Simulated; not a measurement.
# C2H10ClNSi (built from SMILES CNC.[SiH3]Cl): search for a transition state, part 2 of 3

Gaussian basis; PBE0-D4. The steps go on from the part before.

## Step 7: Relaxing after a step of 0.30 Å one way along the mode

File downa/in.yaml:

```yaml
crystal:
  periodic: [false, false, false]
  atoms:
    - {symbol: Si, position_ang: [-1.248052, 0.492603, -0.911703]}
    - {symbol: Cl, position_ang: [-0.206983, 2.500591, 1.446120]}
    - {symbol: H, position_ang: [-1.420904, -0.627777, -1.863364]}
    - {symbol: H, position_ang: [-0.864023, 1.735537, -1.599629]}
    - {symbol: H, position_ang: [-2.419220, 0.637187, -0.024625]}
    - {symbol: H, position_ang: [0.126832, 1.019778, 0.814910]}
    - {symbol: N, position_ang: [0.138688, 0.014513, 0.149856]}
    - {symbol: C, position_ang: [1.415915, -0.085283, -0.563155]}
    - {symbol: C, position_ang: [-0.138111, -1.131694, 1.017804]}
    - {symbol: H, position_ang: [1.377747, -0.867068, -1.339992]}
    - {symbol: H, position_ang: [1.642256, 0.884606, -1.026371]}
    - {symbol: H, position_ang: [2.214356, -0.326720, 0.151850]}
    - {symbol: H, position_ang: [-0.353732, -2.034861, 0.435396]}
    - {symbol: H, position_ang: [-0.994783, -0.893643, 1.653817]}
    - {symbol: H, position_ang: [0.729813, -1.317768, 1.659087]}
basis:
  gaussian: {orbitals: def2-TZVP}
hamiltonian: {xc: pbe0, dispersion: d4}
relax: {f_tol: 0.005, max_steps: 200}
```

Launch:

```console
> dft run in.yaml --threads 8 --pin off --events-out ev --progress --plain --max-ram 19148MiB
```

The log of the run:

```text
Functional definition: PBE0
  name "PBE0"
  cite "Adamo & Barone, J. Chem. Phys. 110, 6158 (1999) doi:10.1063/1.478522"
  cite "Perdew, Burke & Ernzerhof, Phys. Rev. Lett. 77, 3865 (1996) doi:10.1103/PhysRevLett.77.3865"
  parent pbe
  parameter a = 0.25
  parameter kappa = 0.804
  parameter beta = 0.06672455060314922
  exchange = (1 - a)*pbe_x(kappa = kappa, mu = beta*pi^2/3) + a*exact_x
  correlation = pbe_c(beta = beta)
1491 factors; their error is unknown
mean field evaluation 1: about -24111.6284 eV, gradient 5.3e1 eV
mean field evaluation 2: about -24108.6346 eV, gradient 6.4e1 eV
mean field evaluation 4: about -24117.7697 eV, gradient 3.2e0 eV
mean field evaluation 8: about -24117.7868 eV, gradient 2.6e-2 eV
mean field evaluation 16: about -24117.8451 eV, gradient 4.4e-5 eV
mean field -24117.84509745 eV, -886.3144596687 hartree, gradient 4.4e-5 eV, S^2 0.000000; 0 other end points of the search recorded, 0 dependent functions left out
the calculation of the forces begins
reference -24117.84513246 eV, -886.3144609552 hartree; 30, 30 occupied and 197, 197 virtual orbitals, 1491 factors
relax step   1: F+E_penalty+E_count = -24118.15201060 eV  Δ(F+E_penalty+E_count) = +0.000e0 eV  max|allowed force component| = 2.416e-1 eV/Å  Δτ_max = 0.0000 Å  (27 SCF iters, accepted)
these checks for a lower state are left out or cut short: starts, cluster_reference, orbital_swaps, neighbouring_geometries, increment
1491 factors; their error is unknown
mean field -24117.86144338 eV, -886.3150603706 hartree, gradient 6.8e-6 eV, S^2 0.000000; 0 other end points of the search recorded, 0 dependent functions left out
the calculation of the forces begins
reference -24117.86147841 eV, -886.3150616579 hartree; 30, 30 occupied and 197, 197 virtual orbitals, 1491 factors
relax step   2: F+E_penalty+E_count = -24118.16855718 eV  Δ(F+E_penalty+E_count) = -1.655e-2 eV  max|allowed force component| = 9.855e-2 eV/Å  Δτ_max = 0.0750 Å  (31 SCF iters, accepted)
these checks for a lower state are left out or cut short: starts, cluster_reference, orbital_swaps, neighbouring_geometries, increment
1491 factors; their error is unknown
mean field -24117.86676621 eV, -886.3152559809 hartree, gradient 6.9e-6 eV, S^2 0.000000; 0 other end points of the search recorded, 0 dependent functions left out
the calculation of the forces begins
reference -24117.86680132 eV, -886.3152572712 hartree; 30, 30 occupied and 197, 197 virtual orbitals, 1491 factors
relax step   3: F+E_penalty+E_count = -24118.17373302 eV  Δ(F+E_penalty+E_count) = -5.176e-3 eV  max|allowed force component| = 1.170e-1 eV/Å  Δτ_max = 0.0742 Å  (30 SCF iters, accepted)
these checks for a lower state are left out or cut short: starts, cluster_reference, orbital_swaps, neighbouring_geometries, increment
1491 factors; their error is unknown
mean field evaluation 32: about -24117.7510 eV, gradient 4.7e0 eV
mean field -24117.87640688 eV, -886.3156102691 hartree, gradient 7.1e-6 eV, S^2 0.000000; 0 other end points of the search recorded, 0 dependent functions left out
the calculation of the forces begins
reference -24117.87644222 eV, -886.3156115679 hartree; 30, 30 occupied and 197, 197 virtual orbitals, 1491 factors
relax step   4: F+E_penalty+E_count = -24118.18191390 eV  Δ(F+E_penalty+E_count) = -8.181e-3 eV  max|allowed force component| = 1.375e-1 eV/Å  Δτ_max = 0.1950 Å  (30 SCF iters, accepted)
these checks for a lower state are left out or cut short: starts, cluster_reference, orbital_swaps, neighbouring_geometries, increment
1491 factors; their error is unknown
mean field -24117.88080072 eV, -886.3157717398 hartree, gradient 6.8e-6 eV, S^2 0.000000; 0 other end points of the search recorded, 0 dependent functions left out
the calculation of the forces begins
reference -24117.88083623 eV, -886.3157730445 hartree; 30, 30 occupied and 197, 197 virtual orbitals, 1491 factors
relax step   5: F+E_penalty+E_count = -24118.18597325 eV  Δ(F+E_penalty+E_count) = -4.059e-3 eV  max|allowed force component| = 1.962e-1 eV/Å  Δτ_max = 0.1458 Å  (30 SCF iters, accepted)
these checks for a lower state are left out or cut short: starts, cluster_reference, orbital_swaps, neighbouring_geometries, increment
1491 factors; their error is unknown
mean field -24117.88418204 eV, -886.3158960008 hartree, gradient 6.9e-6 eV, S^2 0.000000; 0 other end points of the search recorded, 0 dependent functions left out
the calculation of the forces begins
reference -24117.88421759 eV, -886.3158973073 hartree; 30, 30 occupied and 197, 197 virtual orbitals, 1491 factors
relax step   6: F+E_penalty+E_count = -24118.18946509 eV  Δ(F+E_penalty+E_count) = -3.492e-3 eV  max|allowed force component| = 2.125e-1 eV/Å  Δτ_max = 0.0818 Å  (30 SCF iters, accepted)
these checks for a lower state are left out or cut short: starts, cluster_reference, orbital_swaps, neighbouring_geometries, increment
1491 factors; their error is unknown
mean field -24117.89009147 eV, -886.3161131683 hartree, gradient 7.9e-6 eV, S^2 0.000000; 0 other end points of the search recorded, 0 dependent functions left out
the calculation of the forces begins
reference -24117.89012699 eV, -886.3161144737 hartree; 30, 30 occupied and 197, 197 virtual orbitals, 1491 factors
relax step   7: F+E_penalty+E_count = -24118.19506066 eV  Δ(F+E_penalty+E_count) = -5.596e-3 eV  max|allowed force component| = 1.918e-1 eV/Å  Δτ_max = 0.1601 Å  (31 SCF iters, accepted)
these checks for a lower state are left out or cut short: starts, cluster_reference, orbital_swaps, neighbouring_geometries, increment
1491 factors; their error is unknown
mean field evaluation 64: about -24117.8870 eV, gradient 6.0e-3 eV
mean field -24117.88698610 eV, -886.3159990484 hartree, gradient 8.5e-6 eV, S^2 0.000000; 0 other end points of the search recorded, 0 dependent functions left out
the calculation of the forces begins
reference -24117.88702168 eV, -886.3160003558 hartree; 30, 30 occupied and 197, 197 virtual orbitals, 1491 factors
relax step   8: F+E_penalty+E_count = -24118.19373856 eV  Δ(F+E_penalty+E_count) = +1.322e-3 eV  max|allowed force component| = 3.413e-1 eV/Å  Δτ_max = 0.1033 Å  (31 SCF iters, rejected (line search))
these checks for a lower state are left out or cut short: starts, cluster_reference, orbital_swaps, neighbouring_geometries, increment
1491 factors; their error is unknown
mean field -24117.90098020 eV, -886.3165133220 hartree, gradient 8.5e-6 eV, S^2 0.000000; 0 other end points of the search recorded, 0 dependent functions left out
the calculation of the forces begins
reference -24117.90101585 eV, -886.3165146320 hartree; 30, 30 occupied and 197, 197 virtual orbitals, 1491 factors
relax step   9: F+E_penalty+E_count = -24118.20605389 eV  Δ(F+E_penalty+E_count) = -1.099e-2 eV  max|allowed force component| = 1.020e-1 eV/Å  Δτ_max = 0.0503 Å  (32 SCF iters, accepted)
these checks for a lower state are left out or cut short: starts, cluster_reference, orbital_swaps, neighbouring_geometries, increment
1491 factors; their error is unknown
mean field -24117.91053652 eV, -886.3168645101 hartree, gradient 9.6e-6 eV, S^2 0.000000; 0 other end points of the search recorded, 0 dependent functions left out
the calculation of the forces begins
reference -24117.91057239 eV, -886.3168658283 hartree; 30, 30 occupied and 197, 197 virtual orbitals, 1491 factors
relax step  10: F+E_penalty+E_count = -24118.21582898 eV  Δ(F+E_penalty+E_count) = -9.775e-3 eV  max|allowed force component| = 2.480e-1 eV/Å  Δτ_max = 0.0954 Å  (31 SCF iters, accepted)
these checks for a lower state are left out or cut short: starts, cluster_reference, orbital_swaps, neighbouring_geometries, increment
1491 factors; their error is unknown
mean field -24117.91635682 eV, -886.3170784023 hartree, gradient 8.4e-6 eV, S^2 0.000000; 0 other end points of the search recorded, 0 dependent functions left out
the calculation of the forces begins
reference -24117.91639275 eV, -886.3170797226 hartree; 30, 30 occupied and 197, 197 virtual orbitals, 1491 factors
relax step  11: F+E_penalty+E_count = -24118.22051582 eV  Δ(F+E_penalty+E_count) = -4.687e-3 eV  max|allowed force component| = 1.546e-1 eV/Å  Δτ_max = 0.0803 Å  (31 SCF iters, accepted)
these checks for a lower state are left out or cut short: starts, cluster_reference, orbital_swaps, neighbouring_geometries, increment
1491 factors; their error is unknown
mean field -24117.92193649 eV, -886.3172834512 hartree, gradient 8.4e-6 eV, S^2 0.000000; 0 other end points of the search recorded, 0 dependent functions left out
the calculation of the forces begins
reference -24117.92197252 eV, -886.3172847754 hartree; 30, 30 occupied and 197, 197 virtual orbitals, 1491 factors
relax step  12: F+E_penalty+E_count = -24118.22488845 eV  Δ(F+E_penalty+E_count) = -4.373e-3 eV  max|allowed force component| = 9.675e-2 eV/Å  Δτ_max = 0.0458 Å  (31 SCF iters, accepted)
these checks for a lower state are left out or cut short: starts, cluster_reference, orbital_swaps, neighbouring_geometries, increment
1491 factors; their error is unknown
mean field evaluation 96: about -24117.8645 eV, gradient 6.0e-3 eV
mean field -24117.92351116 eV, -886.3173413194 hartree, gradient 8.3e-6 eV, S^2 0.000000; 0 other end points of the search recorded, 0 dependent functions left out
the calculation of the forces begins
reference -24117.92354725 eV, -886.3173426456 hartree; 30, 30 occupied and 197, 197 virtual orbitals, 1491 factors
relax step  13: F+E_penalty+E_count = -24118.22566860 eV  Δ(F+E_penalty+E_count) = -7.801e-4 eV  max|allowed force component| = 6.457e-2 eV/Å  Δτ_max = 0.0279 Å  (32 SCF iters, accepted)
these checks for a lower state are left out or cut short: starts, cluster_reference, orbital_swaps, neighbouring_geometries, increment
1491 factors; their error is unknown
mean field -24117.90895844 eV, -886.3168065168 hartree, gradient 1.3e-5 eV, S^2 0.000000; 0 other end points of the search recorded, 0 dependent functions left out
the calculation of the forces begins
reference -24117.90899443 eV, -886.3168078395 hartree; 30, 30 occupied and 197, 197 virtual orbitals, 1491 factors
relax step  14: F+E_penalty+E_count = -24118.21208971 eV  Δ(F+E_penalty+E_count) = +1.358e-2 eV  max|allowed force component| = 3.620e-1 eV/Å  Δτ_max = 0.1956 Å  (31 SCF iters, rejected (line search))
these checks for a lower state are left out or cut short: starts, cluster_reference, orbital_swaps, neighbouring_geometries, increment
1491 factors; their error is unknown
mean field -24117.92348405 eV, -886.3173403230 hartree, gradient 8.4e-6 eV, S^2 0.000000; 0 other end points of the search recorded, 0 dependent functions left out
the calculation of the forces begins
reference -24117.92352013 eV, -886.3173416491 hartree; 30, 30 occupied and 197, 197 virtual orbitals, 1491 factors
relax step  15: F+E_penalty+E_count = -24118.22554438 eV  Δ(F+E_penalty+E_count) = +1.242e-4 eV  max|allowed force component| = 1.304e-1 eV/Å  Δτ_max = 0.0348 Å  (31 SCF iters, rejected (line search))
these checks for a lower state are left out or cut short: starts, cluster_reference, orbital_swaps, neighbouring_geometries, increment
1491 factors; their error is unknown
mean field -24117.92410607 eV, -886.3173631820 hartree, gradient 8.3e-6 eV, S^2 0.000000; 0 other end points of the search recorded, 0 dependent functions left out
the calculation of the forces begins
reference -24117.92414216 eV, -886.3173645083 hartree; 30, 30 occupied and 197, 197 virtual orbitals, 1491 factors
relax step  16: F+E_penalty+E_count = -24118.22623913 eV  Δ(F+E_penalty+E_count) = -5.705e-4 eV  max|allowed force component| = 3.304e-2 eV/Å  Δτ_max = 0.0166 Å  (32 SCF iters, accepted)
these checks for a lower state are left out or cut short: starts, cluster_reference, orbital_swaps, neighbouring_geometries, increment
1491 factors; their error is unknown
mean field evaluation 128: about -24117.9240 eV, gradient 8.1e-6 eV
mean field -24117.92403971 eV, -886.3173607432 hartree, gradient 8.3e-6 eV, S^2 0.000000; 0 other end points of the search recorded, 0 dependent functions left out
the calculation of the forces begins
reference -24117.92407581 eV, -886.3173620701 hartree; 30, 30 occupied and 197, 197 virtual orbitals, 1491 factors
relax step  17: F+E_penalty+E_count = -24118.22623682 eV  Δ(F+E_penalty+E_count) = +2.309e-6 eV  max|allowed force component| = 2.538e-2 eV/Å  Δτ_max = 0.0160 Å  (31 SCF iters, rejected (line search))
these checks for a lower state are left out or cut short: starts, cluster_reference, orbital_swaps, neighbouring_geometries, increment
1491 factors; their error is unknown
mean field -24117.92422160 eV, -886.3173674277 hartree, gradient 8.3e-6 eV, S^2 0.000000; 0 other end points of the search recorded, 0 dependent functions left out
the calculation of the forces begins
reference -24117.92425770 eV, -886.3173687541 hartree; 30, 30 occupied and 197, 197 virtual orbitals, 1491 factors
relax step  18: F+E_penalty+E_count = -24118.22637672 eV  Δ(F+E_penalty+E_count) = -1.376e-4 eV  max|allowed force component| = 7.330e-3 eV/Å  Δτ_max = 0.0078 Å  (32 SCF iters, accepted)
these checks for a lower state are left out or cut short: starts, cluster_reference, orbital_swaps, neighbouring_geometries, increment
1491 factors; their error is unknown
mean field -24117.92370266 eV, -886.3173483570 hartree, gradient 8.8e-6 eV, S^2 0.000000; 0 other end points of the search recorded, 0 dependent functions left out
the calculation of the forces begins
reference -24117.92373874 eV, -886.3173496830 hartree; 30, 30 occupied and 197, 197 virtual orbitals, 1491 factors
relax step  19: F+E_penalty+E_count = -24118.22639774 eV  Δ(F+E_penalty+E_count) = -2.102e-5 eV  max|allowed force component| = 1.981e-2 eV/Å  Δτ_max = 0.0498 Å  (31 SCF iters, accepted)
these checks for a lower state are left out or cut short: starts, cluster_reference, orbital_swaps, neighbouring_geometries, increment
1491 factors; their error is unknown
mean field -24117.90835201 eV, -886.3167842308 hartree, gradient 7.8e-6 eV, S^2 0.000000; 0 other end points of the search recorded, 0 dependent functions left out
the calculation of the forces begins
reference -24117.90838814 eV, -886.3167855588 hartree; 30, 30 occupied and 197, 197 virtual orbitals, 1491 factors
relax step  20: F+E_penalty+E_count = -24118.21033116 eV  Δ(F+E_penalty+E_count) = +1.607e-2 eV  max|allowed force component| = 2.035e-1 eV/Å  Δτ_max = 0.0750 Å  (31 SCF iters, rejected (line search))
these checks for a lower state are left out or cut short: starts, cluster_reference, orbital_swaps, neighbouring_geometries, increment
1491 factors; their error is unknown
mean field -24117.92414116 eV, -886.3173644717 hartree, gradient 8.4e-6 eV, S^2 0.000000; 0 other end points of the search recorded, 0 dependent functions left out
the calculation of the forces begins
reference -24117.92417727 eV, -886.3173657985 hartree; 30, 30 occupied and 197, 197 virtual orbitals, 1491 factors
relax step  21: F+E_penalty+E_count = -24118.22655698 eV  Δ(F+E_penalty+E_count) = -1.592e-4 eV  max|allowed force component| = 3.321e-3 eV/Å  Δτ_max = 0.0114 Å  (33 SCF iters, accepted)
these checks for a lower state are left out or cut short: starts, cluster_reference, orbital_swaps, neighbouring_geometries, increment
1491 factors; their error is unknown
mean field evaluation 160: about -24117.9241 eV, gradient 4.4e-1 eV
mean field -24117.92435631 eV, -886.3173723780 hartree, gradient 8.4e-6 eV, S^2 0.000000; 0 other end points of the search recorded, 0 dependent functions left out
the calculation of the forces begins
reference -24117.92439242 eV, -886.3173737052 hartree; 30, 30 occupied and 197, 197 virtual orbitals, 1491 factors
relax step  22: F+E_penalty+E_count = -24118.22656613 eV  Δ(F+E_penalty+E_count) = -9.146e-6 eV  max|allowed force component| = 1.335e-2 eV/Å  Δτ_max = 0.0065 Å  (32 SCF iters, accepted)
these checks for a lower state are left out or cut short: starts, cluster_reference, orbital_swaps, neighbouring_geometries, increment
1491 factors; their error is unknown
mean field -24117.92429287 eV, -886.3173700467 hartree, gradient 8.4e-6 eV, S^2 0.000000; 0 other end points of the search recorded, 0 dependent functions left out
the calculation of the forces begins
reference -24117.92432898 eV, -886.3173713738 hartree; 30, 30 occupied and 197, 197 virtual orbitals, 1491 factors
relax step  23: F+E_penalty+E_count = -24118.22657843 eV  Δ(F+E_penalty+E_count) = -1.230e-5 eV  max|allowed force component| = 2.021e-3 eV/Å  Δτ_max = 0.0020 Å  (32 SCF iters, accepted)
1491 factors; their error is unknown
mean field evaluation 192: about -24117.9243 eV, gradient 5.9e-3 eV
mean field -24117.92429287 eV, -886.3173700467 hartree, gradient 8.4e-6 eV, S^2 0.000000; 1 other end points of the search recorded, 0 dependent functions left out
the calculation of the forces begins
reference -24117.92432898 eV, -886.3173713738 hartree; 30, 30 occupied and 197, 197 virtual orbitals, 1491 factors
Total energy: -24118.22661454 eV, -886.3284801632 hartree
Atom 0 at    -1.303157     0.406038    -1.014428 Å, force     0.000256    -0.000661     0.000080 eV/Å
Atom 1 at     0.446101     2.224092     1.924584 Å, force     0.000038    -0.000397    -0.000304 eV/Å
Atom 2 at    -1.552238    -0.691524    -1.990883 Å, force     0.000272     0.000564     0.000483 eV/Å
Atom 3 at    -0.939631     1.644400    -1.740359 Å, force     0.000319    -0.000251     0.000430 eV/Å
Atom 4 at    -2.497951     0.591618    -0.159605 Å, force     0.000610    -0.000155     0.000016 eV/Å
Atom 5 at     0.197138     1.213135     1.004013 Å, force    -0.000176     0.000506     0.000050 eV/Å
Atom 6 at     0.041571     0.014102     0.050249 Å, force    -0.001983     0.001693    -0.000726 eV/Å
Atom 7 at     1.358659    -0.047826    -0.574905 Å, force    -0.000682    -0.002021     0.000444 eV/Å
Atom 8 at    -0.177610    -1.086975     0.982441 Å, force     0.001036    -0.000697    -0.001727 eV/Å
Atom 9 at     1.497761    -0.971299    -1.149835 Å, force     0.000124     0.000532     0.000136 eV/Å
Atom 10 at     1.496858     0.805895    -1.240412 Å, force    -0.001007    -0.000106     0.000480 eV/Å
Atom 11 at     2.130437     0.001276     0.198217 Å, force     0.000677     0.000154     0.000277 eV/Å
Atom 12 at    -0.116681    -2.063376     0.486846 Å, force    -0.000140     0.000189     0.000561 eV/Å
Atom 13 at    -1.158370    -0.990133     1.451033 Å, force     0.000217     0.000614    -0.000711 eV/Å
Atom 14 at     0.576912    -1.049422     1.773046 Å, force     0.000438     0.000036     0.000512 eV/Å
Dipole moment:    -0.060110    -0.749209    -0.559407 e Å
```

It took 66 s on 8 threads of Arm Neoverse V1, shared host.

Relaxation path: (the energy doesn't fall at every step)

```
step  energy from step 1 (eV)  largest force component (eV/Å)
   1                   0.0000                          0.2416
   2                  -0.0165                          0.0985
   3                  -0.0217                          0.1170
   4                  -0.0299                          0.1375
   5                  -0.0340                          0.1962
   6                  -0.0375                          0.2125
   7                  -0.0431                          0.1918
   8                  -0.0417                          0.3413
   9                  -0.0540                          0.1020
  10                  -0.0638                          0.2480
  11                  -0.0685                          0.1546
  12                  -0.0729                          0.0967
  13                  -0.0737                          0.0646
  14                  -0.0601                          0.3620
  15                  -0.0735                          0.1304
  16                  -0.0742                          0.0330
  17                  -0.0742                          0.0254
  18                  -0.0744                          0.0073
  19                  -0.0744                          0.0198
  20                  -0.0583                          0.2035
  21                  -0.0745                          0.0033
  22                  -0.0746                          0.0133
  23                  -0.0746                          0.0020
```

Distances of close pairs at the start and the end, largest changes first:

```
  bond  before (Å)  after (Å)  change (Å)
 H6–N7       1.205      1.540      +0.335
Cl2–H6       1.644      1.390      -0.254
Si1–N7       1.811      1.759      -0.051
Si1–H3       1.480      1.490      +0.010
Si1–H4       1.472      1.481      +0.009
C8–H11       1.098      1.091      -0.007
 N7–C8       1.466      1.459      -0.007
C8–H10       1.103      1.097      -0.006
```

[end of part 2 of 3]
